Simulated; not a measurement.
# I2 on TaN (100), part 3 of 4

Aim: for TaN, adsorb I2 from several starts and take the binding apart.

DFT PBE+D3(BJ), scalar-relativistic, plane waves, PAW. The steps go on from the part before.

**4. The lowest end once more, with its density**

File input.yaml:

```yaml
crystal:
  lattice:
    - [5.7615861975, 0.0, 0.0]
    - [0.0, 5.8570264691, 0.0]
    - [0.0, 0.0, 23.917722665]
  atoms:
    - { symbol: "N", position: [0.0, 0.75, 0.3344800052] }
    - { symbol: "N", position: [0.0, 0.25, 0.3344800052] }
    - { symbol: "N", position: [0.5, 0.75, 0.3344800052] }
    - { symbol: "N", position: [0.5, 0.25, 0.3344800052] }
    - { symbol: Ta, position: [0.25, 0.0, 0.3698257178] }
    - { symbol: Ta, position: [0.25, 0.5, 0.3698257178] }
    - { symbol: Ta, position: [0.75, 0.0, 0.3698257178] }
    - { symbol: Ta, position: [0.75, 0.5, 0.3698257178] }
    - { symbol: "N", position: [0.0, 0.5, 0.4405171431] }
    - { symbol: "N", position: [0.0, 0.0, 0.4405171431] }
    - { symbol: "N", position: [0.5, 0.5, 0.4405171431] }
    - { symbol: "N", position: [0.5, 0.0, 0.4405171431] }
    - { symbol: Ta, position: [0.2514381053, 0.7499994712, 0.4770784667] }
    - { symbol: Ta, position: [0.2485276762, 0.2500099198, 0.4770808155] }
    - { symbol: Ta, position: [0.7485107093, 0.7500081585, 0.4770818874] }
    - { symbol: Ta, position: [0.7514336454, 0.2500071025, 0.4770827615] }
    - { symbol: "N", position: [-5.56201e-05, 0.2500481838, 0.5477555998] }
    - { symbol: "N", position: [-7.03251e-05, 0.7500580532, 0.5475681682] }
    - { symbol: "N", position: [0.4999521185, 0.2499989041, 0.5475761982] }
    - { symbol: "N", position: [0.4999504451, 0.7500299104, 0.5477473086] }
    - { symbol: Ta, position: [0.2499104215, 0.5000317245, 0.5836194304] }
    - { symbol: Ta, position: [0.2499614303, 1.24162e-05, 0.5836218638] }
    - { symbol: Ta, position: [0.7498835058, 0.5000356926, 0.5836295727] }
    - { symbol: Ta, position: [0.7499293498, 6.94564e-05, 0.5836330752] }
    - { symbol: I, position: [-0.0002023612, 0.7500628475, 0.6743249627] }
    - { symbol: I, position: [0.4998848187, 0.2500593799, 0.6743689538] }
basis:
  ecutwfc: 420
kpoints:
  mp_grid: { grid: [3, 3, 1] }
hamiltonian:
  xc: pbe
  dispersion: d3bj
scf:
  occupations: { method: gaussian, width: 0.1 }
output:
  forces: true
  eigenvalues: true
  write_density: true
  volumetric_format: npy
efield:
  axis: 3
  dipole_correction: true
  ramp_width: 0.04
```

Run with:

```sh
$ dft run input.yaml --threads 4 --pin off --max-ram 10240MiB --backend cpu --events-out ev --progress --plain --runs-dir out
```

Log, cut to the lines that bear on the results:

```text
[...]
SCF converged after 11 iterations
Free energy (F): -138849.572691 eV
[...]
E sigma→0 (E₀):  -138849.557657 eV
Entropy (-TS):   -0.030068 eV (-1.156 meV/atom)
Fermi energy:    4.505732 eV
Dipole field:    D = 0.146840 V/Å  (p = 0.654970 e·Å, saw-weighted, corrected)
Work function:   Φ+ = 2.9007 eV   Φ− = 6.4128 eV
[...]
  atom   2  N     -0.00001731    -0.00000857     2.91319351
  atom   3  N     -0.00001295     0.00001204     2.91313388
  atom   4  N     -0.00000303    -0.00000678     2.93307925
  atom   5  Ta    -0.00015625     0.00013555    -3.30087740
  atom   6  Ta    -0.00025632    -0.00002499    -3.30114490
  atom   7  Ta    -0.00002688     0.00008184    -3.30045735
  atom   8  Ta    -0.00007635     0.00009987    -3.30063653
[...]
--- Band table (eV; the first three rows and the last of 5) ---
[...]
```

Run time: 25 s. Hardware: 4 threads of Intel Xeon Platinum 8488C (Sapphire Rapids), shared host; peak memory 2.3 GiB.

From the log: work function 2.90 eV (top face), 6.41 eV (bottom face); dipole along +c 0.655 e·Å per cell.

Density in a lattice plane of the grid's cell (edges 5.76 and 23.92 Å, at 0.250 of the third edge), which holds N and Ta and I. It is the smooth density of the valence electrons, not physical close to the nuclei.

Ten even steps from '0' (0.00 e/Å³) to '9' (3.86 e/Å³):
```
000000
000000
000000
000000
000000
001810
001910
000000
911911
155055
033033
000000
711711
100100
000000
000000
000000
000000
000000
000000
```
Columns run along the first of these edges and rows up along the second, over one cell in 6 and 20 even steps from the bottom left corner. Atoms in the plane (fractional): N at (0.00, 0.33), N at (0.50, 0.33), Ta at (0.25, 0.48), Ta at (0.75, 0.48), N at (1.00, 0.55), N at (0.50, 0.55), I at (0.50, 0.67).

**5. The slab alone, frozen as in the lowest end**

Changes to input.yaml since step 4:

```diff
@@ -30,4 +30,2 @@
     - { symbol: Ta, position: [0.7499293498, 6.94564e-05, 0.5836330752] }
-    - { symbol: I, position: [-0.0002023612, 0.7500628475, 0.6743249627] }
-    - { symbol: I, position: [0.4998848187, 0.2500593799, 0.6743689538] }
 basis:
```

Run with:

```sh
$ dft run input.yaml --threads 4 --pin off --max-ram 10240MiB --backend cpu --events-out ev --progress --plain --runs-dir out
```

Log:

```text
Warning: RAYON_NUM_THREADS=4 ignored (pool sized by the plan → 4); use --threads N
[... 9 set-up lines as earlier in the session ...]
Crystal: 24 atoms, lattice volume = 807.122 Å³
Basis set: ecut = 420 eV, 15815 PW (Γ), exchange–correlation on 80×80×320 points (8 copies of the dense FFT grid, shifted against one another)
Bands: 132, of which v1, the nominal top of the filled ones, is band 108 counted from 1 (107 counted from 0)
[... 2 set-up lines as earlier in the session ...]
k-points: 5 of 9 (time reversal used)
[... 8 set-up lines as earlier in the session ...]
SCF iter   1: F=—  HF=-123819.118615 eV  |F-HF|=—  |Δ(HF+E_count)|=         —  Δρ=1.38e-2  dr2=3.69e1  ethr=1.77e-3  p=-0.126 e·Å  D=-2.84e-2 V/Å  ΔV_dip=0.68 eV  dr2_dipole=1.38e1  V_vac-E_F(+/−)=5.67/4.99 eV  ⟨swp⟩=10.0  Hψ=3372  notcnv=0  defer=2
efield: sawtooth ramp at fractional position 0.9391 (placed from the atoms, in the widest stretch of the axis that holds none; the zero of the levels goes with the place), width 0.0400; the density the first Hamiltonian is built on has a dipole p = -0.126 e·Å; the dipole correction subtracts the counter field D = -2.84e-2 V/Å, which shifts the + side's vacuum level by +0.68 eV against the − side's; the planar-averaged density in the ramp window peaks in size at 1.1e-5 e/Å³
preconditioner: auto → LDOS  [insulator: Δε(μ)=0.175 eV  Ē_g=8.780 eV  σ=0.100 eV  W_gap=0.54  n_scr=128 (ndim 8)  ℏωp=14.3 eV  f_vac=0.601  D(μ)=10.54/eV (n_scr^D=50)  ε∞_Penn≈3.7  β→1.0]
SCF iter   2: F=—  HF=-123817.864652 eV  |F-HF|=—  |Δ(HF+E_count)|=    1.25e0  Δρ=1.10e-2  dr2=5.78e0  ethr=1.77e-3  p=0.043 e·Å  D=9.69e-3 V/Å  ΔV_dip=-0.23 eV  dr2_dipole=1.75e0  V_vac-E_F(+/−)=5.35/5.58 eV  ⟨swp⟩=3.4  Hψ=994  notcnv=0  defer=82
SCF iter   3: F=—  HF=-123817.618471 eV  |F-HF|=—  |Δ(HF+E_count)|=   2.46e-1  Δρ=7.76e-3  dr2=1.10e0  ethr=1.77e-3  p=0.182 e·Å  D=4.08e-2 V/Å  ΔV_dip=-0.98 eV  dr2_dipole=8.65e-2  V_vac-E_F(+/−)=5.39/6.37 eV  ⟨swp⟩=3.2  Hψ=1001  notcnv=0  defer=77
SCF iter   4: F=—  HF=-123817.488245 eV  |F-HF|=—  |Δ(HF+E_count)|=   1.30e-1  Δρ=2.50e-3  dr2=2.65e-1  ethr=5.09e-4  p=0.189 e·Å  D=4.25e-2 V/Å  ΔV_dip=-1.02 eV  dr2_dipole=9.06e-2  V_vac-E_F(+/−)=5.33/6.35 eV  ⟨swp⟩=3.0  Hψ=930  notcnv=0  defer=78
SCF iter   5: F=—  HF=-123817.477314 eV  |F-HF|=—  |Δ(HF+E_count)|=   1.09e-2  Δρ=7.86e-4  dr2=1.12e-2  ethr=1.23e-4  p=0.168 e·Å  D=3.77e-2 V/Å  ΔV_dip=-0.90 eV  dr2_dipole=2.29e-3  V_vac-E_F(+/−)=5.37/6.27 eV  ⟨swp⟩=2.0  Hψ=808  notcnv=0  defer=78
SCF iter   6: F=—  HF=-123817.478075 eV  |F-HF|=—  |Δ(HF+E_count)|=   7.61e-4  Δρ=4.62e-4  dr2=9.51e-3  ethr=5.21e-6  p=0.166 e·Å  D=3.72e-2 V/Å  ΔV_dip=-0.89 eV  dr2_dipole=2.78e-3  V_vac-E_F(+/−)=5.39/6.28 eV  ⟨swp⟩=2.2  Hψ=987  notcnv=0  defer=78
SCF iter   7: F=—  HF=-123817.478023 eV  |F-HF|=—  |Δ(HF+E_count)|=   5.23e-5  Δρ=2.24e-4  dr2=3.32e-4  ethr=4.40e-6  p=0.167 e·Å  D=3.74e-2 V/Å  ΔV_dip=-0.89 eV  dr2_dipole=2.06e-6  V_vac-E_F(+/−)=5.39/6.29 eV  ⟨swp⟩=2.0  Hψ=652  notcnv=0  defer=78
SCF iter   8: F=—  HF=-123817.478220 eV  |F-HF|=—  |Δ(HF+E_count)|=   1.97e-4  Δρ=1.23e-4  dr2=1.13e-4  ethr=1.54e-7  p=0.166 e·Å  D=3.72e-2 V/Å  ΔV_dip=-0.89 eV  dr2_dipole=1.98e-5  V_vac-E_F(+/−)=5.40/6.29 eV  ⟨swp⟩=2.8  Hψ=1143  notcnv=0  defer=78
SCF iter   9: F=—  HF=-123817.478287 eV  |F-HF|=—  |Δ(HF+E_count)|=   6.67e-5  Δρ=7.05e-5  dr2=7.50e-5  ethr=5.22e-8  p=0.165 e·Å  D=3.70e-2 V/Å  ΔV_dip=-0.89 eV  dr2_dipole=2.04e-5  V_vac-E_F(+/−)=5.40/6.29 eV  ⟨swp⟩=2.0  Hψ=914  notcnv=0  defer=78
SCF iter  10: F=—  HF=-123817.478373 eV  |F-HF|=—  |Δ(HF+E_count)|=   8.58e-5  Δρ=2.56e-5  dr2=3.96e-6  ethr=3.47e-8  p=0.165 e·Å  D=3.70e-2 V/Å  ΔV_dip=-0.88 eV  dr2_dipole=7.67e-7  V_vac-E_F(+/−)=5.40/6.29 eV  ⟨swp⟩=2.0  Hψ=654  notcnv=0  defer=78
SCF iter  11: F=—  HF=-123817.478379 eV  |F-HF|=—  |Δ(HF+E_count)|=   6.83e-6  Δρ=9.41e-6  dr2=4.06e-7  ethr=1.83e-9  p=0.165 e·Å  D=3.70e-2 V/Å  ΔV_dip=-0.88 eV  dr2_dipole=2.94e-9  V_vac-E_F(+/−)=5.40/6.29 eV  ⟨swp⟩=3.2  Hψ=1176  notcnv=0  defer=78
SCF iter  12: F=-123817.478381 eV  HF=-123817.478380 eV  |F-HF|=2.30e-7  |Δ(HF+E_count)|=   9.69e-7  Δρ=3.77e-6  dr2=8.13e-8  ethr=4.63e-11  p=0.165 e·Å  D=3.70e-2 V/Å  ΔV_dip=-0.88 eV  dr2_dipole=5.68e-11  V_vac-E_F(+/−)=5.40/6.29 eV  ⟨swp⟩=23.0  Hψ=4375  notcnv=0
SCF 1 converged in 12 iterations: F = -123817.478381 eV  dr2 = 8.13e-8
SCF converged after 12 iterations
Free energy (F): -123817.478381 eV
Harris-Foulkes:  -123817.478380 eV  (|F-HF|=2.30e-7)
Internal energy: -123817.410105 eV  (E = F + TS)
E sigma→0 (E₀):  -123817.444243 eV
Entropy (-TS):   -0.068275 eV (-2.845 meV/atom)
Fermi energy:    2.462771 eV
Dipole field:    D = 0.036980 V/Å  (p = 0.164946 e·Å, saw-weighted, corrected)
Work function:   Φ+ = 5.4037 eV   Φ− = 6.2882 eV
Levels:          The Fermi level and band energies are counted from a zero that moves with the ramp; work functions are not
--- Per-component energies (eV) ---
  E_band       = -4331.400086
  E_kinetic    = 5944.402409
  E_local      = -242559.910193  (includes V_loc(G=0)·N_el)
  E_nonlocal   = 715.449980
  E_hartree    = 118257.321697
  E_xc         = -3339.461739
  E_vxc        = -3361.352370  (∫ρ·V_xc dr)
  E_paw        = -102283.981550  (= ΣΔE_a)
  E_vpaw       = -1583.163992  (= ΣTr[D̂ρ^β])
  E_aug_tail   = 0.002432  (compensation charges beyond the density's cutoff)
  E_efield     = 0.003050  (sawtooth field / dipole correction)
  E_vefield    = -1.483941  (∫n·V_field dr)
  E_ewald      = 99456.450458
  E_disp       = -7.686649  (pairwise vdW)
  E_smearing   = -0.068275  (= −TS)
  E_closure    = -0.000000  (closes the sum)
  Σ components = -123817.478381   (vs F -123817.478381, Δ=0.00e0)
--- Forces (eV/Å), atoms counted from 1 ---
  atom   1  N     -0.00001315     0.00002156     2.98913625
  atom   2  N      0.00001995     0.00003172     2.98233726
  atom   3  N     -0.00002409     0.00002050     2.98227843
  atom   4  N     -0.00005340    -0.00000656     2.98920387
  atom   5  Ta    -0.00016583     0.00001165    -3.33940812
  atom   6  Ta    -0.00021387     0.00004109    -3.33971777
  atom   7  Ta    -0.00005075     0.00011823    -3.33893893
  atom   8  Ta    -0.00001898     0.00000594    -3.33910002
  atom   9  N     -0.00143442     0.02594196     0.31817826
  atom  10  N     -0.00136317    -0.02496577     0.31827743
  atom  11  N     -0.00110300    -0.02542184     0.31798771
  atom  12  N     -0.00118268     0.02599758     0.31791053
  atom  13  Ta    -0.31005975     0.00154097    -0.00936763
  atom  14  Ta     0.30733353    -0.00086636    -0.00938156
  atom  15  Ta     0.31070881     0.00062781    -0.00921037
  atom  16  Ta    -0.30766775     0.00027888    -0.00998314
  atom  17  N      0.00006009    -0.00133109    -0.04315254
  atom  18  N      0.00077307    -0.00191143    -0.02691788
  atom  19  N     -0.00033940     0.00181766    -0.03045847
  atom  20  N     -0.00019780    -0.00033581    -0.04210237
  atom  21  Ta     0.00003675     0.00059318     0.08200058
  atom  22  Ta    -0.00163648    -0.00017471     0.08151068
  atom  23  Ta     0.00378509     0.00043062     0.07984002
  atom  24  Ta     0.00280696    -0.00246561     0.07930793
  max |Σ_I F_I| component: 2.30e-4 eV/Å
--- Band table (eV; the first three rows and the last of 5) ---
  k-point 0: bands = ["-65.9907", "-65.9497", "-65.9424", "-65.9028", "-65.6870", "-65.6438", "-65.6370", "-65.6081", "-65.5952", "-65.5743", "-65.5602", "-65.5274", "-33.0495", "-33.0440", "-32.8910", "-32.8878", "-32.8313", "-32.8073", "-32.7519", "-32.7054", "-32.6492", "-32.6064", "-32.5479", "-32.4641", "-32.4369", "-32.4262", "-32.3755", "-32.3216", "-32.3120", "-32.2798", "-32.2790", "-32.2011", "-32.1918", "-32.1881", "-32.1223", "-32.1193", "-32.0895", "-32.0108", "-32.0077", "-31.9689", "-31.9471", "-31.9203", "-31.8966", "-31.8583", "-31.7181", "-31.6758", "-31.6530", "-31.5921", "-14.5964", "-13.5140", "-13.2064", "-13.0315", "-12.9599", "-12.8740", "-12.6362", "-12.5591", "-11.6304", "-10.8282", "-10.3002", "-10.2388", "-6.0814", "-5.3386", "-5.1480", "-4.9859", "-4.9546", "-4.5375", "-4.3706", "-4.3092", "-4.0739", "-3.7677", "-3.3790", "-3.1617", "-3.0157", "-2.6473", "-2.6176", "-2.5740", "-2.5728", "-2.2540", "-2.1226", "-1.8877", "-1.7723", "-1.6787", "-1.6760", "-1.5321", "-1.2425", "-1.0393", "-0.9639", "-0.9132", "-0.9007", "-0.7695", "-0.5981", "-0.3334", "-0.2681", "-0.2100", "0.0023", "0.5061", "0.7529", "1.1782", "1.3365", "1.3481", "1.4511", "1.5516", "1.6081", "1.6379", "1.7477", "1.8121", "2.4098", "2.5335", "2.7280", "3.3569", "3.5714", "3.9593", "3.9855", "4.0640", "4.3198", "4.8190", "4.9974", "5.1552", "5.4797", "5.7151", "5.7188", "5.7485", "5.8593", "5.9139", "6.1634", "6.1794", "6.1802", "6.2524", "6.3212", "6.3694", "6.3700", "6.3715"]
  k-point 1: bands = ["-65.9805", "-65.9600", "-65.9325", "-65.9127", "-65.6763", "-65.6547", "-65.6266", "-65.6057", "-65.5996", "-65.5827", "-65.5520", "-65.5356", "-33.0062", "-32.9279", "-32.8856", "-32.8001", "-32.7378", "-32.7371", "-32.7115", "-32.6607", "-32.5683", "-32.5215", "-32.5204", "-32.4913", "-32.4754", "-32.4648", "-32.4296", "-32.3713", "-32.3697", "-32.3118", "-32.2895", "-32.1895", "-32.1816", "-32.1733", "-32.1422", "-32.1041", "-32.0837", "-32.0341", "-32.0322", "-32.0065", "-31.9510", "-31.9386", "-31.9313", "-31.9148", "-31.8396", "-31.7432", "-31.7019", "-31.6694", "-14.2423", "-13.4618", "-13.2565", "-13.1371", "-13.0495", "-12.7882", "-12.7870", "-12.6309", "-11.3067", "-10.6651", "-10.6467", "-10.3695", "-5.5880", "-4.8320", "-4.8188", "-4.8085", "-4.7664", "-4.7387", "-4.6015", "-4.2534", "-4.2479", "-3.6268", "-3.5997", "-3.1366", "-2.8507", "-2.7871", "-2.7519", "-2.5066", "-2.4187", "-2.1909", "-1.9976", "-1.9536", "-1.7974", "-1.7792", "-1.6982", "-1.6558", "-1.4701", "-1.3412", "-1.0432", "-0.7367", "-0.6661", "-0.5346", "-0.4069", "-0.2028", "-0.1848", "0.1941", "0.5831", "0.7638", "0.9166", "0.9852", "1.0464", "1.0947", "1.2776", "1.4123", "1.7475", "1.8382", "1.9496", "1.9568", "2.1622", "2.1779", "2.5002", "3.1418", "3.2218", "3.3574", "3.7588", "4.2527", "4.2591", "4.6875", "4.7577", "4.9090", "4.9167", "4.9415", "5.2089", "5.2234", "5.4949", "5.6058", "5.7077", "5.8872", "5.8914", "5.9509", "6.0093", "6.1676", "6.3725", "6.4123"]
  k-point 2: bands = ["-65.9787", "-65.9545", "-65.9380", "-65.9146", "-65.6746", "-65.6497", "-65.6316", "-65.6073", "-65.5961", "-65.5722", "-65.5626", "-65.5392", "-33.0104", "-32.9315", "-32.8453", "-32.7686", "-32.7177", "-32.7089", "-32.6851", "-32.6433", "-32.6265", "-32.5132", "-32.4291", "-32.4260", "-32.3933", "-32.3576", "-32.3545", "-32.3506", "-32.3395", "-32.3189", "-32.3036", "-32.2580", "-32.2487", "-32.2140", "-32.1939", "-32.1637", "-32.1144", "-32.1086", "-32.0905", "-32.0360", "-31.9899", "-31.9430", "-31.9346", "-31.9251", "-31.8807", "-31.8576", "-31.6551", "-31.6132", "-14.1553", "-13.3077", "-13.2774", "-13.1117", "-12.9875", "-12.9354", "-12.7819", "-12.6609", "-11.3374", "-10.6748", "-10.6705", "-10.4090", "-5.1635", "-5.0633", "-4.9196", "-4.9161", "-4.8910", "-4.8306", "-4.6369", "-3.8002", "-3.5390", "-3.4268", "-3.4084", "-3.2027", "-3.1722", "-2.7682", "-2.7327", "-2.6596", "-2.5469", "-2.4464", "-2.3541", "-2.2860", "-2.1711", "-1.7038", "-1.5396", "-1.5005", "-1.4611", "-1.3889", "-1.2832", "-1.1547", "-1.0704", "-0.9273", "-0.2538", "0.0074", "0.3088", "0.6033", "0.6995", "0.7128", "0.8102", "0.9367", "1.2315", "1.3214", "1.3534", "1.7860", "1.7946", "1.9357", "1.9936", "2.0034", "2.1693", "2.4712", "2.7326", "3.1173", "3.3530", "3.4202", "3.4544", "3.5939", "4.2847", "4.4132", "4.6207", "4.9203", "5.1946", "5.3018", "5.4110", "5.4750", "5.5665", "5.5922", "5.7101", "5.8651", "6.0186", "6.1516", "6.1999", "6.2159", "6.2721", "6.4322"]
  k-point 4: bands = ["-65.9685", "-65.9482", "-65.9446", "-65.9246", "-65.6640", "-65.6431", "-65.6385", "-65.6180", "-65.5877", "-65.5709", "-65.5639", "-65.5474", "-32.8499", "-32.8118", "-32.7826", "-32.7335", "-32.6781", "-32.6273", "-32.6046", "-32.5982", "-32.5653", "-32.5325", "-32.4622", "-32.4500", "-32.4139", "-32.4010", "-32.3970", "-32.3826", "-32.3457", "-32.3406", "-32.3253", "-32.2753", "-32.2606", "-32.2013", "-32.1727", "-32.1640", "-32.1289", "-32.1105", "-32.0796", "-32.0310", "-32.0114", "-32.0073", "-31.9624", "-31.9569", "-31.9165", "-31.8768", "-31.8146", "-31.7673", "-13.8826", "-13.3146", "-13.2176", "-13.1434", "-13.1141", "-12.8799", "-12.8026", "-12.7862", "-11.0979", "-10.6449", "-10.6422", "-10.6352", "-4.8208", "-4.6683", "-4.5228", "-4.5034", "-4.4831", "-4.4733", "-4.3943", "-3.9758", "-3.7214", "-3.3087", "-3.2785", "-3.1697", "-3.0750", "-2.9321", "-2.8322", "-2.8133", "-2.7266", "-2.7001", "-2.3439", "-2.2792", "-2.2459", "-2.2140", "-2.0413", "-1.8577", "-1.4418", "-1.4390", "-1.0849", "-1.0826", "-0.6340", "-0.6282", "-0.5115", "-0.1500", "-0.0753", "0.5513", "0.7359", "0.7457", "0.9453", "1.0353", "1.0631", "1.1547", "1.2424", "1.3838", "1.5313", "1.8624", "1.9755", "2.0157", "2.1776", "2.2587", "2.5231", "2.5256", "2.6276", "3.2829", "4.0787", "4.2975", "4.5229", "4.7105", "4.7849", "4.7907", "4.9886", "5.1382", "5.3269", "5.4271", "5.5650", "5.6344", "5.8415", "5.8975", "5.8978", "5.9715", "6.0903", "6.2724", "6.2872", "6.3527"]
```

Run time: 20 s. Hardware: 4 threads of Intel Xeon Platinum 8488C (Sapphire Rapids), shared host; peak memory 2 GiB.

From the log: work function 5.40 eV (top face), 6.29 eV (bottom face); dipole along +c 0.165 e·Å per cell.

Density in a lattice plane of the grid's cell (edges 5.76 and 23.92 Å, at 0.000 of the third edge), which holds Ta and N. It is the smooth density of the valence electrons, not physical close to the nuclei.

Ten even steps from '0' (0.00 e/Å³) to '9' (3.51 e/Å³):
```
000000
000000
000000
000000
000000
000000
000000
099099
022022
000000
911911
133133
077077
000000
000000
000000
000000
000000
000000
000000
```
Columns run along the first of these edges and rows up along the second, over one cell in 6 and 20 even steps from the bottom left corner. Atoms in the plane (fractional): Ta at (0.25, 0.37), Ta at (0.75, 0.37), N at (0.00, 0.44), N at (0.50, 0.44), Ta at (0.25, 0.58), Ta at (0.75, 0.58).

(Continued in part 4 of 4.)
